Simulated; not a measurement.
Relaxation of a periodic cell of 47 atoms, Zr16O30F (host ZrO2, host structure Pbca, dopant F, one O atom removed), cell charge +1, to a largest force component of 0.03 eV/Å in at most 60 steps.

These are results of an electronic-structure code, DFT PBEsol, scalar-relativistic, plane waves, PAW, not measurements. Settings: PAW set soft_1, cutoff 420 eV, k mesh 2x2x1, gaussian smearing 0.05 eV, no spin polarisation.

```xyz
47
Lattice="-5.2188 -5.3104 0.0000 5.2188 -5.3104 0.0000 0.0000 0.0000 10.2164" Properties=species:S:1:pos:R:3:forces:R:3
Zr -2.396 -6.154 1.411 0.04 0.04 -0.31
Zr -0.214 -8.809 1.411 0.16 0.13 -0.32
Zr 2.396 -3.499 3.697 1.51 1.67 1.72
Zr 0.214 -0.843 3.697 -0.03 0.01 0.31
Zr -0.214 -9.777 6.520 0.26 -0.21 0.33
Zr -2.396 -7.122 6.520 -0.01 0.12 0.60
Zr 2.396 -4.467 8.805 0.14 -0.01 -0.44
Zr 0.214 -1.812 8.805 0.11 0.19 -0.41
O -0.863 -7.064 0.345 0.05 -0.04 0.10
O 3.472 -4.408 0.345 -0.32 -0.25 0.39
O 1.310 -2.193 2.294 0.00 -0.82 0.04
O 3.908 -4.848 2.814 -1.00 0.04 -0.05
O -1.299 -7.503 2.814 -0.21 -0.03 -0.05
F 1.299 -4.848 2.294 0.22 -0.04 -0.36
O -3.472 -7.064 4.763 0.10 -0.74 -0.26
O 3.472 -3.557 5.454 -0.80 0.04 -0.80
O -0.863 -6.212 5.454 0.84 0.50 -0.71
O 1.299 -3.118 7.403 -0.05 -0.18 -0.20
O -3.908 -5.773 7.403 0.00 -0.08 0.00
O -1.310 -8.428 7.922 -0.08 0.00 -0.11
O -1.299 -5.773 7.922 0.09 0.08 -0.32
O 0.863 -3.557 9.871 -0.11 -0.10 0.57
O -3.472 -6.212 9.871 0.03 0.00 0.12
Zr 2.823 -6.154 1.411 2.07 -1.59 -1.46
Zr -0.214 -3.499 1.411 -1.85 1.65 -1.04
Zr -2.823 -3.499 3.697 -0.13 -0.07 0.10
Zr 0.214 -6.154 3.697 -1.23 -1.73 1.65
Zr -0.214 -4.467 6.520 -0.40 -0.06 0.74
Zr 2.823 -7.122 6.520 0.14 0.05 0.35
Zr -2.823 -4.467 8.805 -0.18 0.01 -0.23
Zr 0.214 -7.122 8.805 -0.08 -0.24 -0.22
O -0.863 -1.753 0.345 -0.39 -0.15 0.63
O -1.746 -4.408 0.345 0.30 0.09 0.31
O -3.920 -4.848 2.294 -0.02 0.00 0.08
O 1.310 -7.503 2.294 0.11 0.83 -0.10
O -1.310 -4.848 2.814 0.72 -0.01 -0.23
O -1.299 -2.193 2.814 -0.08 0.09 -0.31
O 0.863 -9.719 4.763 0.01 -0.04 -0.09
O 1.746 -7.064 4.763 -0.32 0.47 -0.36
O -1.746 -3.557 5.454 0.32 -0.12 -0.11
O -0.863 -0.902 5.454 0.07 0.07 -0.16
O 1.299 -8.428 7.403 0.00 0.02 0.02
O 1.310 -5.773 7.403 -0.07 0.16 -0.08
O -1.310 -3.118 7.922 0.07 -0.04 -0.09
O 3.920 -5.773 7.922 -0.05 0.00 0.02
O 0.863 -8.868 9.871 -0.10 0.10 0.15
O 1.746 -6.212 9.871 0.14 0.23 0.58
```

Problem. Where does it end, and by what steps?

Solution. The forces met the threshold. Limits of this set-up: coarse k mesh, PAW files made for another functional, no spin, though dangling bonds at a vacancy may carry it, a small cell, in which the defect meets its images, a typed lattice constant that wasn't relaxed here, charged cell in a uniform background, uncorrected. After 6 steps the energy has fallen by 0.667 eV; Zr3 moved furthest, 0.10 Å.

```json
{"step": "0", "energy less start (eV)": "0.0000", "largest force component (eV/Å)": "2.065", "accepted": "yes"}
{"step": "1", "energy less start (eV)": "-0.5004", "largest force component (eV/Å)": "0.915", "accepted": "yes"}
{"step": "2", "energy less start (eV)": "-0.6410", "largest force component (eV/Å)": "0.241", "accepted": "yes"}
{"step": "3", "energy less start (eV)": "-0.6359", "largest force component (eV/Å)": "0.256", "accepted": "no"}
{"step": "4", "energy less start (eV)": "-0.6651", "largest force component (eV/Å)": "0.050", "accepted": "yes"}
{"step": "5", "energy less start (eV)": "-0.6666", "largest force component (eV/Å)": "0.044", "accepted": "yes"}
{"step": "6", "energy less start (eV)": "-0.6671", "largest force component (eV/Å)": "0.022", "accepted": "yes"}
```

```xyz
47
Lattice="-5.2188 -5.3104 0.0000 5.2188 -5.3104 0.0000 0.0000 0.0000 10.2164" Properties=species:S:1:pos:R:3
Zr -2.399 -6.151 1.405
Zr -0.218 -8.798 1.413
Zr 2.435 -3.444 3.765
Zr 0.211 -0.842 3.702
Zr -0.199 -9.789 6.531
Zr -2.383 -7.121 6.565
Zr 2.392 -4.477 8.810
Zr 0.236 -1.819 8.767
O -0.909 -7.103 0.322
O 3.509 -4.462 0.332
O 1.295 -2.221 2.315
O 3.866 -4.856 2.810
O -1.321 -7.503 2.803
F 1.313 -4.849 2.274
O -3.488 -7.110 4.799
O 3.478 -3.539 5.456
O -0.847 -6.193 5.463
O 1.303 -3.129 7.393
O -3.905 -5.783 7.400
O -1.309 -8.433 7.914
O -1.309 -5.773 7.913
O 0.898 -3.519 9.894
O -3.521 -6.179 9.883
Zr 2.887 -6.192 1.364
Zr -0.271 -3.448 1.377
Zr -2.819 -3.492 3.688
Zr 0.182 -6.215 3.760
Zr -0.230 -4.467 6.562
Zr 2.835 -7.116 6.519
Zr -2.842 -4.462 8.804
Zr 0.219 -7.129 8.811
O -0.912 -1.805 0.293
O -1.738 -4.430 0.322
O -3.919 -4.847 2.311
O 1.313 -7.472 2.285
O -1.263 -4.841 2.774
O -1.310 -2.181 2.779
O 0.884 -9.732 4.773
O 1.745 -7.058 4.763
O -1.694 -3.532 5.423
O -0.865 -0.881 5.448
O 1.302 -8.432 7.406
O 1.309 -5.771 7.413
O -1.314 -3.117 7.918
O 3.925 -5.777 7.917
O 0.886 -8.831 9.889
O 1.700 -6.170 9.902
```

Whether the end is a true minimum wasn't checked by a vibrational analysis.

The run took 62 s on 4 threads of Arm Neoverse V2 (shared host), peak memory 2.5 GiB.
